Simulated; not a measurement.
The system is TiAu.

```
CELL_PARAMETERS angstrom
4.61507 0.00000 0.00000
0.00000 2.95519 0.00000
0.00000 0.00000 4.94751
ATOMIC_POSITIONS crystal
Au 0.75000 0.50000 0.67589
Au 0.25000 0.50000 0.32411
Ti 0.75000 0.00000 0.17981
Ti 0.25000 0.00000 0.82019
```

The cell is a database's computed one.

| Item | Value |
| --- | --- |
| Program | unnamed code |
| Task | relaxation of cell and atoms |
| Functional | PBE |
| Dispersion | D4 |
| Potentials or basis | built-in PAW |
| Cutoff | 420 eV (not typed: the program's choice for these potentials) |
| k mesh | 6 × 9 × 6 |
| Occupations | fermi-dirac, width 0.05 eV |
| Spin | no spin polarisation |

At the start: volume 16.87 Å³/atom.

**Question.** How do energy, volume and symmetry change on relaxing?

**Answer.** It ends after 6 steps and the volume is 16.51 Å³/atom (-2.1 %); space group Pmma (No. 51, to 0.05 Å).

Step by step:
| step | energy change (eV) | largest force (eV/Å) | volume (Å³) |
| --- | --- | --- | --- |
| 1 | 0.0000 | 0.2747 | 67.48 |
| 2 | -0.0436 | 0.0536 | 66.27 |
| 3 | -0.0447 | 0.0068 | 65.98 |
| 4 | -0.0449 | 0.0062 | 66.06 |
| 5 | -0.0449 | 0.0015 | 66.05 |
| 6 | -0.0445 | 0.0015 | 66.05 |

Final structure:
```yaml
crystal:
  lattice:
    - [4.64508, 0.00000, 0.00000]
    - [0.00000, 2.88661, 0.00000]
    - [0.00000, 0.00000, 4.92566]
  atoms:
    - { symbol: Au, position: [0.75000, 0.50000, 0.68292] }
    - { symbol: Au, position: [0.25000, 0.50000, 0.31708] }
    - { symbol: Ti, position: [0.75000, 0.00000, 0.18812] }
    - { symbol: Ti, position: [0.25000, 0.00000, 0.81188] }
```

Caveat: the plane-wave basis is chosen anew once the cell has moved, so the energies of steps on either side of that aren't comparable.

Run time: the PBE+D4 cell relaxation behind this (4 atoms in its input) needed 20 s (wall time) on 2 threads of Intel Xeon Platinum 8488C (Sapphire Rapids), with a peak memory of 0.53 GiB. Launch command: `dft run input.yaml --threads 2 --pin off --max-ram 5632MiB --backend cpu --events-out ev --progress --plain --runs-dir out`. The host was shared, and the program was a development build.
